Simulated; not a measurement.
**H5NSeSi: single points with varied inputs**

Aim: run H5NSeSi under a spread of inputs, and see what each costs and gives.

Computed with an electronic-structure code, Gaussian basis. Level: the settings change from run to run.

### Step 1. The geometry

The structure was relaxed beforehand with PBE0-D4 in a triple-zeta def2 set.

8 atoms, charge 0, spin multiplicity 1.

Atoms are counted from 1 here; the program's logs count them from 0.

Bond lengths: N1–Si2 1.711 Å, N1–H4 1.008 Å, N1–H5 1.008 Å, Si2–Se3 2.293 Å, Si2–H6 1.482 Å, Si2–H7 1.482 Å, Se3–H8 1.469 Å. Angles: Si2–N1–H4 120.2°, Si2–N1–H5 119.2°, H4–N1–H5 110.8°, N1–Si2–Se3 117.9°, N1–Si2–H6 106.1°, N1–Si2–H7 109.7°, Se3–Si2–H6 109.2°, Se3–Si2–H7 101.7°, H6–Si2–H7 112.4°, Si2–Se3–H8 93.5°.

### Step 2. r2SCAN0/def2-SVPD

Set apart from the defaults: multiplicity 3.

in.yaml reads:

```yaml
crystal:
  periodic: [false, false, false]
  atoms:
    - {symbol: N, position_ang: [-0.823512, 0.520083, -0.938195]}
    - {symbol: Si, position_ang: [0.534811, 0.369673, 0.091303]}
    - {symbol: Se, position_ang: [1.079967, -1.724875, 0.848190]}
    - {symbol: H, position_ang: [-0.862786, 0.004890, -1.803646]}
    - {symbol: H, position_ang: [-1.741164, 0.608949, -0.531845]}
    - {symbol: H, position_ang: [0.272457, 1.254011, 1.251116]}
    - {symbol: H, position_ang: [1.763787, 0.751984, -0.643684]}
    - {symbol: H, position_ang: [-0.131359, -1.841816, 1.670862]}
basis:
  gaussian: {orbitals: def2-SVPD}
magnetization: {spin_polarized: true, initial_magnetization: 2}
hamiltonian: {xc: {name: r2SCAN0}}
output: {forces: true}
```

The run is started by

```bash
$ dft run in.yaml --threads 2 --pin off --events-out ev --progress --plain --max-ram 4352MiB
```

The program printed:

```text
Functional definition: r2SCAN0
  name "r2SCAN0"
  cite "Bursch, Neugebauer, Ehlert & Grimme, J. Chem. Phys. 156, 134105 (2022) doi:10.1063/5.0086040"
  cite "Furness, Kaplan, Ning, Perdew & Sun, J. Phys. Chem. Lett. 11, 8208 (2020) doi:10.1021/acs.jpclett.0c02405"
  cite "Furness, Kaplan, Ning, Perdew & Sun, J. Phys. Chem. Lett. 11, 9248 (2020) doi:10.1021/acs.jpclett.0c03077"
  parent r2scan
  parameter a = 0.25
  parameter k0 = 0.174
  parameter k1 = 0.065
  parameter a1 = 4.9479
  exchange = (1 - a)*r2scan_x(k0 = k0, k1 = k1, a1 = a1) + a*exact_x
  correlation = r2scan_c
1210 factors; integrals over basis functions are off by at most 1.2e-3 eV
mean field evaluation 1: about -74774.4999 eV, gradient 3.7e1 eV
mean field evaluation 2: about -74739.6986 eV, gradient 7.8e1 eV
mean field evaluation 4: about -74780.1428 eV, gradient 1.1e1 eV
mean field evaluation 8: about -74781.4654 eV, gradient 8.4e-1 eV
mean field evaluation 16: about -74781.5833 eV, gradient 4.6e-2 eV
mean field evaluation 32: about -74781.5833 eV, gradient 5.9e-5 eV
mean field -74781.58334629 eV, -2748.1724991985 hartree, gradient 4.7e-5 eV, S^2 2.008606; 6 other end points of the search recorded, 0 dependent functions left out
the calculation of the forces begins
reference -74781.58336952 eV, -2748.1725000522 hartree; 31, 29 occupied and 94, 96 virtual orbitals, 1210 factors
Total energy: -74781.58336952 eV, -2748.1725000522 hartree
Atom 0 at    -0.823512     0.520083    -0.938195 Å, force    -0.120153    -0.387239    -0.077536 eV/Å
Atom 1 at     0.534811     0.369673     0.091303 Å, force     0.345437     0.960248    -0.280530 eV/Å
Atom 2 at     1.079967    -1.724875     0.848190 Å, force     4.115394    -0.421525    -2.657044 eV/Å
Atom 3 at    -0.862786     0.004890    -1.803646 Å, force    -0.019646     0.053630    -0.108477 eV/Å
Atom 4 at    -1.741164     0.608949    -0.531845 Å, force    -0.074176    -0.036391     0.048907 eV/Å
Atom 5 at     0.272457     1.254011     1.251116 Å, force    -0.042765    -0.131361     0.277222 eV/Å
Atom 6 at     1.763787     0.751984    -0.643684 Å, force    -0.106009    -0.014486     0.061418 eV/Å
Atom 7 at    -0.131359    -1.841816     1.670862 Å, force    -4.098082    -0.022875     2.736040 eV/Å
Dipole moment:    -0.197877     0.171053    -0.312910 e Å
```

Wall time 21 s (2 threads of Arm Neoverse V1, shared host); peak memory 0.44 GiB.

Largest force 4.928 eV/Å, dipole 1.96 D, ⟨S²⟩ 2.009.

### Step 3. PBE-QIDH/aug-cc-pVTZ

This run has atoms shaken by 0.08 Å.

in.yaml reads:

```yaml
crystal:
  periodic: [false, false, false]
  atoms:
    - {symbol: N, position_ang: [-0.803213, 0.535286, -0.922736]}
    - {symbol: Si, position_ang: [0.616265, 0.272524, 0.112764]}
    - {symbol: Se, position_ang: [1.065863, -1.635039, 0.843561]}
    - {symbol: H, position_ang: [-0.931890, 0.082216, -1.685265]}
    - {symbol: H, position_ang: [-1.696700, 0.543695, -0.464856]}
    - {symbol: H, position_ang: [0.211524, 1.356631, 1.491496]}
    - {symbol: H, position_ang: [1.813955, 0.658862, -0.684281]}
    - {symbol: H, position_ang: [-0.253545, -1.862877, 1.739815]}
basis:
  gaussian: {orbitals: aug-cc-pVTZ}
hamiltonian: {xc: {name: PBE-QIDH}}
```

The command is unchanged.

The program printed:

```text
Functional definition: PBE-QIDH
  name "PBE-QIDH"
  cite "Brémond, Sancho-García, Pérez-Jiménez & Adamo, J. Chem. Phys. 141, 031101 (2014) doi:10.1063/1.4890314"
  cite "Perdew, Burke & Ernzerhof, Phys. Rev. Lett. 77, 3865 (1996) doi:10.1103/PhysRevLett.77.3865"
  parameter a = 3^(-1/3)
  parameter c = 1/3
  exchange = (1 - a)*pbe_x + a*exact_x
  correlation = (1 - c)*pbe_c + c*(mp2_os + mp2_ss)
1536 factors; integrals over basis functions are off by at most 6.4e-4 eV
mean field evaluation 1: about -74766.1709 eV, gradient 4.6e1 eV
mean field evaluation 2: about -74766.2749 eV, gradient 4.7e1 eV
mean field evaluation 4: about -74770.5760 eV, gradient 2.7e0 eV
mean field evaluation 8: about -74770.6029 eV, gradient 2.0e-1 eV
mean field evaluation 16: about -74770.6031 eV, gradient 1.2e-4 eV
mean field -74770.60310048 eV, -2747.7689826074 hartree, gradient 6.9e-6 eV, S^2 0.000000; 0 other end points of the search recorded, 0 dependent functions left out
15 core orbitals not correlated: weight in the atoms' cores, before any rotation towards them, 1.000 or more for the frozen orbitals, at most 0.000 for the correlated occupied ones
reference -74770.60311864 eV, -2747.7689832751 hartree; 15, 15 occupied and 240, 240 virtual orbitals, 1536 factors
second order -17.97608769 eV of doubles, -0.00000000 eV of singles
Total energy: -74776.59514787 eV, -2747.9891862877 hartree
```

It took 16 s on 2 threads of Arm Neoverse V1, shared host; peak memory 0.87 GiB.

### Step 4. wPBEh/6-31G

Set apart from the defaults: relativity set to scalar.

in.yaml reads:

```yaml
crystal:
  periodic: [false, false, false]
  atoms:
    - {symbol: N, position_ang: [-0.823512, 0.520083, -0.938195]}
    - {symbol: Si, position_ang: [0.534811, 0.369673, 0.091303]}
    - {symbol: Se, position_ang: [1.079967, -1.724875, 0.848190]}
    - {symbol: H, position_ang: [-0.862786, 0.004890, -1.803646]}
    - {symbol: H, position_ang: [-1.741164, 0.608949, -0.531845]}
    - {symbol: H, position_ang: [0.272457, 1.254011, 1.251116]}
    - {symbol: H, position_ang: [1.763787, 0.751984, -0.643684]}
    - {symbol: H, position_ang: [-0.131359, -1.841816, 1.670862]}
basis:
  gaussian: {orbitals: 6-31G}
hamiltonian: {xc: {name: wPBEh}, pseudopotentials: {relativity: scalar}}
output: {forces: true}
```

The command is unchanged.

The program printed:

```text
Functional definition: wPBEh
  name "wPBEh"
  cite "Heyd, Scuseria & Ernzerhof, J. Chem. Phys. 118, 8207 (2003) doi:10.1063/1.1564060"
  cite "Krukau, Vydrov, Izmaylov & Scuseria, J. Chem. Phys. 125, 224106 (2006) doi:10.1063/1.2404663"
  cite "Heyd & Scuseria, J. Chem. Phys. 120, 7274 (2004) doi:10.1063/1.1668634"
  cite "Ernzerhof & Perdew, J. Chem. Phys. 109, 3313 (1998) doi:10.1063/1.476928"
  cite "Perdew, Burke & Ernzerhof, Phys. Rev. Lett. 77, 3865 (1996) doi:10.1103/PhysRevLett.77.3865"
  parent pbe
  parameter a = 0.25
  parameter omega = 0.11/bohr
  exchange = wpbe_x - a*pbe_x_sr(omega) + a*exact_x_sr(omega)
  correlation = pbe_c
688 factors; integrals over basis functions are off by at most 3.0e-4 eV
96 factors; integrals over basis functions are off by at most 4.5e-7 eV
mean field evaluation 1: about -75390.9446 eV, gradient 5.1e1 eV
mean field evaluation 2: about -75379.0892 eV, gradient 8.3e1 eV
mean field evaluation 4: about -75396.1119 eV, gradient 5.2e0 eV
mean field evaluation 8: about -75396.3021 eV, gradient 9.9e-2 eV
mean field evaluation 16: about -75396.3021 eV, gradient 6.9e-5 eV
mean field -75396.30214495 eV, -2770.7629983777 hartree, gradient 6.9e-5 eV, S^2 0.000000; 0 other end points of the search recorded, 0 dependent functions left out
the calculation of the forces begins
reference -75396.30217823 eV, -2770.7629996007 hartree; 30, 30 occupied and 31, 31 virtual orbitals, 688 factors
Total energy: -75396.30217823 eV, -2770.7629996007 hartree
Relativity: scalar
Atom 0 at    -0.823512     0.520083    -0.938195 Å, force    -1.286027    -0.491475    -0.622209 eV/Å
Atom 1 at     0.534811     0.369673     0.091303 Å, force     1.051749     0.599654     0.417905 eV/Å
Atom 2 at     1.079967    -1.724875     0.848190 Å, force     0.428398    -0.738149     0.116340 eV/Å
Atom 3 at    -0.862786     0.004890    -1.803646 Å, force     0.075125     0.180497    -0.285761 eV/Å
Atom 4 at    -1.741164     0.608949    -0.531845 Å, force    -0.144975     0.296201     0.005001 eV/Å
Atom 5 at     0.272457     1.254011     1.251116 Å, force    -0.073257     0.190795     0.244333 eV/Å
Atom 6 at     1.763787     0.751984    -0.643684 Å, force     0.235348     0.101282    -0.139137 eV/Å
Atom 7 at    -0.131359    -1.841816     1.670862 Å, force    -0.286361    -0.138805     0.263528 eV/Å
Dipole moment:    -0.458950     0.106567    -0.083292 e Å
```

Run time: 1.9 s. Hardware: 2 threads of Arm Neoverse V1, shared host.

Largest force 1.511 eV/Å, dipole 2.30 D.

### Step 5. LC-wPBE/def2-mTZVPP

in.yaml, as its differences from that of step 4:

```diff
@@ -12,4 +12,4 @@
 basis:
-  gaussian: {orbitals: 6-31G}
-hamiltonian: {xc: {name: wPBEh}, pseudopotentials: {relativity: scalar}}
+  gaussian: {orbitals: def2-mTZVPP}
+hamiltonian: {xc: {name: LC-wPBE}}
 output: {forces: true}
```

Same command.

The program printed:

```text
Functional definition: LC-wPBE
  name "LC-wPBE"
  cite "Vydrov & Scuseria, J. Chem. Phys. 125, 234109 (2006) doi:10.1063/1.2409292"
  cite "Heyd & Scuseria, J. Chem. Phys. 120, 7274 (2004) doi:10.1063/1.1668634"
  cite "Ernzerhof & Perdew, J. Chem. Phys. 109, 3313 (1998) doi:10.1063/1.476928"
  cite "Perdew, Burke & Ernzerhof, Phys. Rev. Lett. 77, 3865 (1996) doi:10.1103/PhysRevLett.77.3865"
  parent pbe
  parameter omega = 0.4/bohr
  exchange = pbe_x_sr(omega) + exact_x_lr(omega)
  correlation = pbe_c
1058 factors; their error is unknown
390 factors; integrals over basis functions are off by at most 1.4e-5 eV
mean field evaluation 1: about -74785.0800 eV, gradient 4.4e1 eV
mean field evaluation 2: about -74785.6231 eV, gradient 4.0e1 eV
mean field evaluation 4: about -74788.6427 eV, gradient 7.0e-1 eV
mean field evaluation 8: about -74788.6038 eV, gradient 2.9e-2 eV
mean field evaluation 16: about -74788.6038 eV, gradient 2.1e-5 eV
mean field -74788.60384112 eV, -2748.4304976248 hartree, gradient 2.1e-5 eV, S^2 0.000000; 0 other end points of the search recorded, 0 dependent functions left out
the calculation of the forces begins
reference -74788.60384113 eV, -2748.4304976250 hartree; 30, 30 occupied and 82, 82 virtual orbitals, 1058 factors
Total energy: -74788.60384113 eV, -2748.4304976250 hartree
Atom 0 at    -0.823512     0.520083    -0.938195 Å, force    -0.052655    -0.055047    -0.022133 eV/Å
Atom 1 at     0.534811     0.369673     0.091303 Å, force     0.219022    -0.004317     0.094544 eV/Å
Atom 2 at     1.079967    -1.724875     0.848190 Å, force    -0.294211     0.137370     0.093523 eV/Å
Atom 3 at    -0.862786     0.004890    -1.803646 Å, force    -0.007104     0.001274    -0.020283 eV/Å
Atom 4 at    -1.741164     0.608949    -0.531845 Å, force    -0.019489     0.012234    -0.003426 eV/Å
Atom 5 at     0.272457     1.254011     1.251116 Å, force     0.023078    -0.078796    -0.057456 eV/Å
Atom 6 at     1.763787     0.751984    -0.643684 Å, force    -0.079931    -0.010737     0.046248 eV/Å
Atom 7 at    -0.131359    -1.841816     1.670862 Å, force     0.211290    -0.001981    -0.131017 eV/Å
Dipole moment:    -0.415156     0.105467    -0.109256 e Å
```

Run time: 2.3 s. Hardware: 2 threads of Arm Neoverse V1, shared host.

Largest force 0.338 eV/Å, dipole 2.12 D.

[end of part 1 of 2]
